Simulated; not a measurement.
**ZnGa2O2: one candidate of a structure search**

The task: take a trial cell of ZnGa2O2 to zero force and stress.

Computed with an electronic-structure code (DFT PBE, scalar-relativistic, plane waves, PAW, unless a step's input says otherwise).

1 further run of the same task is left out (it didn't finish).

### Step 1. The system as given

Symmetry: P4/mmm, No. 123, tetragonal system. The conventional cell has a = 3.712 Å, b = 3.712 Å, c = 4.908 Å, α = 90.00°, β = 90.00°, γ = 90.00°. Zn (site symmetry 4/mmm) has 8 Ga at 2.95 Å and 8 O at 3.08 Å as nearest neighbours. Ga (site symmetry 4mm) is surrounded by 4 O at 2.16 Å and 1 Ga at 2.21 Å. 

Structure file:

```cif
data_structure
_symmetry_space_group_name_H-M 'P4/mmm'
_symmetry_Int_Tables_number 123
_cell_length_a 3.7124
_cell_length_b 3.7124
_cell_length_c 4.9080
_cell_angle_alpha 90.000
_cell_angle_beta 90.000
_cell_angle_gamma 90.000
_cell_volume 67.64
loop_
_atom_site_label
_atom_site_type_symbol
_atom_site_symmetry_multiplicity
_atom_site_Wyckoff_symbol
_atom_site_fract_x
_atom_site_fract_y
_atom_site_fract_z
_atom_site_occupancy
Zn1 Zn 1 a 0.00000 0.00000 0.00000 1
Ga1 Ga 2 h 0.50000 0.50000 0.72471 1
O1 O 2 e 0.50000 0.00000 0.50000 1
```

A structure generator made this guess: species swapped into a database cell of BaAs2Pd2 (P4/mmm, No. 123), with Zn on the Ba sites, Ga on the As sites and O on the Pd sites. The dimensions are guesses.

### Step 2. A first look at the guess

Contents of input.yaml:

```yaml
crystal:
  lattice:
    - [3.71240035, 0.0, 0.0]
    - [0.0, 3.71240035, 0.0]
    - [0.0, 0.0, 4.90797595]
  atoms:
    - { symbol: Zn, position: [0.0, 0.0, 0.0] }
    - { symbol: Ga, position: [0.5, 0.5, 0.72470683] }
    - { symbol: Ga, position: [0.5, 0.5, 0.27529317] }
    - { symbol: O, position: [0.5, 0.0, 0.5] }
    - { symbol: O, position: [0.0, 0.5, 0.5] }
basis:
  ecutwfc: 420
kpoints:
  mp_grid: { grid: [6, 6, 4] }
hamiltonian:
  xc: pbe
scf:
  occupations: { method: gaussian, width: 0.1 }
  lower_state_search: "off"
output:
  forces: true
  stress: true
  eigenvalues: true
```

Launch:

```console
$ dft run input.yaml --threads 1 --pin off --max-ram 2560MiB --backend cpu --events-out ev --progress --plain --runs-dir out
```

Log, cut to the lines that bear on the results:

```text
[...]
SCF converged after 8 iterations
Free energy (F): -12016.133554 eV
[...]
E sigma→0 (E₀):  -12016.131979 eV
Entropy (-TS):   -0.003150 eV (-0.630 meV/atom)
Fermi energy:    9.094475 eV
[...]
--- Forces (eV/Å), atoms counted from 1 ---
  atom   1  Zn    -0.00000000     0.00000000     0.00000000
  atom   2  Ga     0.00000000     0.00000000     2.74238127
  atom   3  Ga     0.00000000     0.00000000    -2.74238127
  atom   4  O      0.00000000    -0.00000000     0.00000000
  atom   5  O      0.00000000     0.00000000     0.00000000
[...]
--- Stress (GPa, compression-positive) ---
       -2.518177       0.000000       0.000000
        0.000000      -2.518177       0.000000
        0.000000       0.000000       9.019400
  P = ⅓ Tr σ = 1.3277 GPa (13.277 kbar)
--- Band table (eV; the first three rows and the last of 30) ---
[...]
```

Wall time 4.8 s (1 thread of Intel Xeon at 2.70GHz, shared host); peak memory 0.39 GiB.

From the probe: pressure 1.3 GPa, largest force 2.74 eV/Å, gap on this mesh none (metal). A cheap, loose relaxation comes first.

### Step 3. Spin check on a coarse mesh

input.yaml: that of step 2 with these lines changed.

```diff
@@ -9,4 +9,4 @@
     - { symbol: Ga, position: [0.5, 0.5, 0.27529317] }
-    - { symbol: O, position: [0.5, 0.0, 0.5] }
-    - { symbol: O, position: [0.0, 0.5, 0.5] }
+    - { symbol: O, position: [0.5, 0.0, 0.5], spin: 1.0 }
+    - { symbol: O, position: [0.0, 0.5, 0.5], spin: 1.0 }
 basis:
@@ -24 +24,4 @@
   eigenvalues: true
+  populations: true
+magnetization:
+  spin_polarized: true
```

Launch:

```console
$ dft run input.yaml --threads 1 --pin off --max-ram 2560MiB --backend cpu --events-out ev --progress --plain --runs-dir out
```

Log, cut to the lines that bear on the results:

```text
[...]
SCF converged after 18 iterations
Magnetization: 0.0000 μB (25.0000 up, 25.0000 down)
Absolute magnetization: 0.0000 μB (∫|ρ↑−ρ↓|, with the PAW one-centre terms)
Spin contamination: 0.0000 ħ² per cell (⟨S²⟩ above its minimum at these occupations)
[...]
        0.000000      -2.518393       0.000000
        0.000000       0.000000       9.019376
  P = ⅓ Tr σ = 1.3275 GPa (13.275 kbar)
--- Band table (eV; the first three rows and the last of 60) ---
[...]
--- Löwdin populations: 5 sites ---
  site symbol       q [e]    m [muB]
     0     Zn     11.0446    -0.0000
     1     Ga     12.7478     0.0000
     2     Ga     12.7478     0.0000
     3      O      6.6203    -0.0000
     4      O      6.6203    -0.0000
  spilling = 0.004386 (of n_electrons = 50.000000)
```

It took 12 s on 1 thread of Intel Xeon at 2.70GHz, shared host; peak memory 0.44 GiB.

By site:

| atom | Löwdin electrons |
| --- | --- |
| Zn1 | 11.04 |
| Ga2 | 12.75 |
| Ga3 | 12.75 |
| O4 | 6.62 |
| O5 | 6.62 |

The Löwdin counts miss 0.22 of the 50 electrons, which the atomic orbitals do not span, so they are no charges.

The same cell is solved with trial moments on O. The largest site moment that stays is 0.00 μB and the cell's total 0.00 μB. The workflow keeps spin only above 0.25 μB on a site, so the next run goes without spin.

(Continued in part 2 of 3.)
